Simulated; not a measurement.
**C2H8O2Si: single points with varied inputs**

How do the results and run time of C2H8O2Si respond when the settings are drawn wide?

Computed with an electronic-structure code, Gaussian basis. Level: the settings change from run to run.

### Step 1. The molecule

The structure was relaxed beforehand with PBE0-D4 in a triple-zeta def2 set.

SMILES `CC(O)[SiH2]O`, 13 atoms, charge 0, spin multiplicity 1.

Atoms are counted from 1 here; the program's logs count them from 0.

Bond lengths: C1–C2 1.513 Å, C1–H6 1.093 Å, C1–H7 1.092 Å, C1–H8 1.093 Å, C2–O3 1.442 Å, C2–Si4 1.892 Å, C2–H9 1.099 Å, O3–H10 0.961 Å, Si4–O5 1.647 Å, Si4–H11 1.485 Å, Si4–H12 1.495 Å, O5–H13 0.961 Å. Angles: C2–C1–H6 110.5°, C2–C1–H7 110.5°, C2–C1–H8 111.1°, H6–C1–H7 108.6°, H6–C1–H8 108.1°, H7–C1–H8 108.0°, C1–C2–O3 107.1°, C1–C2–Si4 113.5°, C1–C2–H9 108.9°, O3–C2–Si4 105.8°, O3–C2–H9 109.8°, Si4–C2–H9 111.5°, C2–O3–H10 108.4°, C2–Si4–O5 108.6°, C2–Si4–H11 114.0°, C2–Si4–H12 106.7°, O5–Si4–H11 106.7°, O5–Si4–H12 111.3° and more.

### Step 2. revPBE/def2-mTZVP

Input file in.yaml:

```yaml
crystal:
  periodic: [false, false, false]
  atoms:
    - {symbol: C, position_ang: [-0.989372, 0.568374, 1.101212]}
    - {symbol: C, position_ang: [0.243315, -0.182011, 0.647961]}
    - {symbol: O, position_ang: [1.327269, 0.767951, 0.605306]}
    - {symbol: Si, position_ang: [0.099538, -0.880692, -1.104401]}
    - {symbol: O, position_ang: [-0.122478, 0.371040, -2.152051]}
    - {symbol: H, position_ang: [-0.814806, 1.038937, 2.072049]}
    - {symbol: H, position_ang: [-1.839127, -0.112128, 1.192453]}
    - {symbol: H, position_ang: [-1.257591, 1.350747, 0.387332]}
    - {symbol: H, position_ang: [0.468120, -0.971901, 1.378559]}
    - {symbol: H, position_ang: [2.153917, 0.282786, 0.534937]}
    - {symbol: H, position_ang: [-1.046978, -1.804901, -1.294380]}
    - {symbol: H, position_ang: [1.376762, -1.603936, -1.385818]}
    - {symbol: H, position_ang: [0.421831, 1.140935, -1.968262]}
basis:
  gaussian: {orbitals: def2-mTZVP}
hamiltonian: {xc: {name: revPBE}}
output: {forces: true}
```

Started as:

```sh
dft run in.yaml --threads 4 --pin off --events-out ev --progress --plain --max-ram 10444MiB
```

What it wrote, cut to the lines that bear on the results:

```text
Functional definition: revPBE
  name "revPBE"
  cite "Zhang & Yang, Phys. Rev. Lett. 80, 890 (1998) doi:10.1103/PhysRevLett.80.890"
  cite "Perdew, Burke & Ernzerhof, Phys. Rev. Lett. 77, 3865 (1996) doi:10.1103/PhysRevLett.77.3865"
[...]
1238 factors; their error is unknown
[...]
mean field -14175.43071322 eV, -520.9374702589 hartree, gradient 3.0e-5 eV, S^2 0.000000; 0 other end points of the search recorded, 0 dependent functions left out
[...]
reference -14175.43077029 eV, -520.9374723562 hartree; 25, 25 occupied and 107, 107 virtual orbitals, 1238 factors
Total energy: -14175.43077029 eV, -520.9374723562 hartree
Atom 0 at    -0.989372     0.568374     1.101212 Å, force    -0.143268     0.061101     0.056943 eV/Å
Atom 1 at     0.243315    -0.182011     0.647961 Å, force    -0.207231    -0.411327     0.128114 eV/Å
Atom 2 at     1.327269     0.767951     0.605306 Å, force     0.043006     0.980468     0.062301 eV/Å
Atom 3 at     0.099538    -0.880692    -1.104401 Å, force     0.096765    -0.615743     0.210100 eV/Å
Atom 4 at    -0.122478     0.371040    -2.152051 Å, force    -0.562276     0.179691    -0.812456 eV/Å
Atom 5 at    -0.814806     1.038937     2.072049 Å, force     0.014350     0.132534     0.260067 eV/Å
Atom 6 at    -1.839127    -0.112128     1.192453 Å, force    -0.232320    -0.149079     0.042042 eV/Å
Atom 7 at    -1.257591     1.350747     0.387332 Å, force    -0.096598     0.210545    -0.140888 eV/Å
Atom 8 at     0.468120    -0.971901     1.378559 Å, force     0.044499    -0.229161     0.234869 eV/Å
Atom 9 at     2.153917     0.282786     0.534937 Å, force     0.633590    -0.380775    -0.046693 eV/Å
Atom 10 at    -1.046978    -1.804901    -1.294380 Å, force    -0.191380    -0.163185    -0.065061 eV/Å
Atom 11 at     1.376762    -1.603936    -1.385818 Å, force     0.205576    -0.163528    -0.037357 eV/Å
Atom 12 at     0.421831     1.140935    -1.968262 Å, force     0.395287     0.548459     0.108018 eV/Å
Dipole moment:     0.189143    -0.098155     0.266725 e Å
```

It took 1.4 s on 4 threads of Arm Neoverse V1, shared host.

Largest force 1.004 eV/Å, dipole 1.64 D.

### Step 3. rPW86-PBE/6-31G

This run has density fitting with cc-pVTZ-jkfit, the search for lower states set to off.

Changes to in.yaml since step 2:

```diff
@@ -17,4 +17,5 @@
 basis:
-  gaussian: {orbitals: def2-mTZVP}
-hamiltonian: {xc: {name: revPBE}}
+  gaussian: {orbitals: 6-31G, fitting: {mean_field: cc-pVTZ-jkfit}}
+hamiltonian: {xc: {name: rPW86-PBE}}
+scf: {lower_state_search: off}
 output: {forces: true}
```

The command is unchanged.

What it wrote, cut to the lines that bear on the results:

```text
Functional definition: rPW86-PBE
  name "rPW86-PBE"
  cite "Murray, Lee & Langreth, J. Chem. Theory Comput. 5, 2754 (2009) doi:10.1021/ct900365q"
  cite "Perdew, Burke & Ernzerhof, Phys. Rev. Lett. 77, 3865 (1996) doi:10.1103/PhysRevLett.77.3865"
  parent pbe
[...]
677 factors; integrals over basis functions are off by at most 3.0e-3 eV
[...]
mean field -14193.60755471 eV, -521.6054568629 hartree, gradient 2.1e-6 eV, S^2 0.000000; 0 other end points of the search recorded, 0 dependent functions left out
[...]
reference -14193.60764986 eV, -521.6054603595 hartree; 25, 25 occupied and 40, 40 virtual orbitals, 677 factors
Total energy: -14193.60764986 eV, -521.6054603595 hartree
Atom 0 at    -0.989372     0.568374     1.101212 Å, force    -0.231456     0.115462     0.076848 eV/Å
Atom 1 at     0.243315    -0.182011     0.647961 Å, force    -0.800109    -0.810601     0.597823 eV/Å
[...]
Atom 5 at    -0.814806     1.038937     2.072049 Å, force     0.049318     0.129143     0.246116 eV/Å
Atom 6 at    -1.839127    -0.112128     1.192453 Å, force    -0.239800    -0.179408     0.024840 eV/Å
Atom 7 at    -1.257591     1.350747     0.387332 Å, force    -0.060196     0.215266    -0.185900 eV/Å
Atom 8 at     0.468120    -0.971901     1.378559 Å, force     0.000392    -0.281635     0.199403 eV/Å
Atom 9 at     2.153917     0.282786     0.534937 Å, force     1.283562    -0.508645    -0.050782 eV/Å
Atom 10 at    -1.046978    -1.804901    -1.294380 Å, force    -0.326444    -0.275213    -0.074159 eV/Å
Atom 11 at     1.376762    -1.603936    -1.385818 Å, force     0.462794    -0.277705    -0.013547 eV/Å
Atom 12 at     0.421831     1.140935    -1.968262 Å, force     0.481390     1.182818    -0.135079 eV/Å
Dipole moment:     0.272117    -0.180947     0.378774 e Å
Checks for a lower state left out: stability, starts, cluster_reference, orbital_swaps, neighbouring_geometries, increment
```

Run time: 1.2 s. Hardware: 4 threads of Arm Neoverse V1, shared host.

Largest force 2.887 eV/Å, dipole 2.40 D.

### Step 4. PBE0-DH/ANO-RCC-VTZP

Options: atoms shaken by 0.08 Å, high accuracy.

Input file in.yaml:

```yaml
crystal:
  periodic: [false, false, false]
  atoms:
    - {symbol: C, position_ang: [-0.965571, 0.661536, 1.085322]}
    - {symbol: C, position_ang: [0.102830, -0.138398, 0.709332]}
    - {symbol: O, position_ang: [1.124166, 0.766577, 0.451465]}
    - {symbol: Si, position_ang: [0.082880, -0.980967, -1.030917]}
    - {symbol: O, position_ang: [0.000965, 0.324666, -2.005128]}
    - {symbol: H, position_ang: [-0.897625, 0.893220, 2.083545]}
    - {symbol: H, position_ang: [-1.817191, -0.093672, 1.179494]}
    - {symbol: H, position_ang: [-1.373413, 1.408804, 0.318211]}
    - {symbol: H, position_ang: [0.565119, -1.017361, 1.436619]}
    - {symbol: H, position_ang: [2.227821, 0.261856, 0.587118]}
    - {symbol: H, position_ang: [-1.074658, -2.002424, -1.422205]}
    - {symbol: H, position_ang: [1.369449, -1.573568, -1.178363]}
    - {symbol: H, position_ang: [0.447315, 1.198156, -1.911156]}
basis:
  gaussian: {orbitals: ANO-RCC-VTZP}
hamiltonian: {xc: {name: PBE0-DH}}
accuracy: high
```

The command is unchanged.

What it wrote, cut to the lines that bear on the results:

```text
Functional definition: PBE0-DH
  name "PBE0-DH"
  cite "Brémond & Adamo, J. Chem. Phys. 135, 024106 (2011) doi:10.1063/1.3604569"
  cite "Perdew, Burke & Ernzerhof, Phys. Rev. Lett. 77, 3865 (1996) doi:10.1103/PhysRevLett.77.3865"
[...]
5198 factors; integrals over basis functions are off by at most 3.3e-9 eV
[...]
mean field -14183.07935020 eV, -521.2185524833 hartree, gradient 4.3e-8 eV, S^2 0.000000; 0 other end points of the search recorded, 0 dependent functions left out
9 core orbitals not correlated: weight in the atoms' cores, before any rotation towards them, 1.000 or more for the frozen orbitals, at most 0.000 for the correlated occupied ones
reference -14183.07935414 eV, -521.2185526282 hartree; 16, 16 occupied and 241, 241 virtual orbitals, 5198 factors
second order -32.82049102 eV of doubles, -0.00000000 eV of singles
Total energy: -14187.18191552 eV, -521.3693189780 hartree
Relativity: scalar
```

Run time: 92 s. Hardware: 4 threads of Arm Neoverse V1, shared host; peak memory 2.7 GiB.

### Step 5. r2SCAN50/def2-SVP

Input file in.yaml:

```yaml
crystal:
  periodic: [false, false, false]
  atoms:
    - {symbol: C, position_ang: [-0.989372, 0.568374, 1.101212]}
    - {symbol: C, position_ang: [0.243315, -0.182011, 0.647961]}
    - {symbol: O, position_ang: [1.327269, 0.767951, 0.605306]}
    - {symbol: Si, position_ang: [0.099538, -0.880692, -1.104401]}
    - {symbol: O, position_ang: [-0.122478, 0.371040, -2.152051]}
    - {symbol: H, position_ang: [-0.814806, 1.038937, 2.072049]}
    - {symbol: H, position_ang: [-1.839127, -0.112128, 1.192453]}
    - {symbol: H, position_ang: [-1.257591, 1.350747, 0.387332]}
    - {symbol: H, position_ang: [0.468120, -0.971901, 1.378559]}
    - {symbol: H, position_ang: [2.153917, 0.282786, 0.534937]}
    - {symbol: H, position_ang: [-1.046978, -1.804901, -1.294380]}
    - {symbol: H, position_ang: [1.376762, -1.603936, -1.385818]}
    - {symbol: H, position_ang: [0.421831, 1.140935, -1.968262]}
basis:
  gaussian: {orbitals: def2-SVP}
hamiltonian: {xc: {name: r2SCAN50}}
```

Same command.

What it wrote, cut to the lines that bear on the results:

```text
Functional definition: r2SCAN50
  name "r2SCAN50"
  cite "Bursch, Neugebauer, Ehlert & Grimme, J. Chem. Phys. 156, 134105 (2022) doi:10.1063/5.0086040"
  cite "Furness, Kaplan, Ning, Perdew & Sun, J. Phys. Chem. Lett. 11, 8208 (2020) doi:10.1021/acs.jpclett.0c02405"
  cite "Furness, Kaplan, Ning, Perdew & Sun, J. Phys. Chem. Lett. 11, 9248 (2020) doi:10.1021/acs.jpclett.0c03077"
  parent r2scan
[...]
1332 factors; their error is unknown
[...]
mean field -14163.93972136 eV, -520.5151840967 hartree, gradient 3.4e-5 eV, S^2 0.000000; 0 other end points of the search recorded, 0 dependent functions left out
reference -14163.93972761 eV, -520.5151843265 hartree; 25, 25 occupied and 89, 89 virtual orbitals, 1332 factors
Total energy: -14163.93972761 eV, -520.5151843265 hartree
```

Run time: 2 s. Hardware: 4 threads of Arm Neoverse V1, shared host.

### Step 6. PBEsol/x2c-TZVPPall

Options: multiplicity 3, D3(BJ) dispersion.

Changes to in.yaml since step 5:

```diff
@@ -17,3 +17,4 @@
 basis:
-  gaussian: {orbitals: def2-SVP}
-hamiltonian: {xc: {name: r2SCAN50}}
+  gaussian: {orbitals: x2c-TZVPPall}
+magnetization: {spin_polarized: true, initial_magnetization: 2}
+hamiltonian: {xc: {name: PBEsol}, dispersion: d3bj}
```

The command is unchanged.

What it wrote:

```text
Functional definition: PBEsol
  name "PBEsol"
  cite "Perdew et al., Phys. Rev. Lett. 100, 136406 (2008) doi:10.1103/PhysRevLett.100.136406"
  cite "Perdew, Burke & Ernzerhof, Phys. Rev. Lett. 77, 3865 (1996) doi:10.1103/PhysRevLett.77.3865"
  parent pbesol
  exchange = pbesol_x
  correlation = pbesol_c
1436 factors; their error is unknown
mean field evaluation 1: about -14129.2545 eV, gradient 6.3e1 eV
mean field evaluation 2: about -14073.2757 eV, gradient 1.2e2 eV
mean field evaluation 4: about -14139.5229 eV, gradient 3.2e1 eV
mean field evaluation 8: about -14145.4495 eV, gradient 1.2e0 eV
mean field evaluation 16: about -14145.4206 eV, gradient 2.3e-3 eV
mean field evaluation 32: about -14144.7417 eV, gradient 3.9e0 eV
mean field evaluation 64: about -14145.2684 eV, gradient 2.2e0 eV
mean field -14145.42057167 eV, -519.8346178984 hartree, gradient 1.1e-5 eV, S^2 2.001796; 6 other end points of the search recorded, 0 dependent functions left out
reference -14145.42062336 eV, -519.8346197979 hartree; 26, 24 occupied and 252, 254 virtual orbitals, 1436 factors
Total energy: -14145.52425068 eV, -519.8384280317 hartree
Relativity: scalar
```

Wall time 12 s (4 threads of Arm Neoverse V1, shared host); peak memory 0.6 GiB.

⟨S²⟩ 2.002.

(Continued in part 2 of 2.)
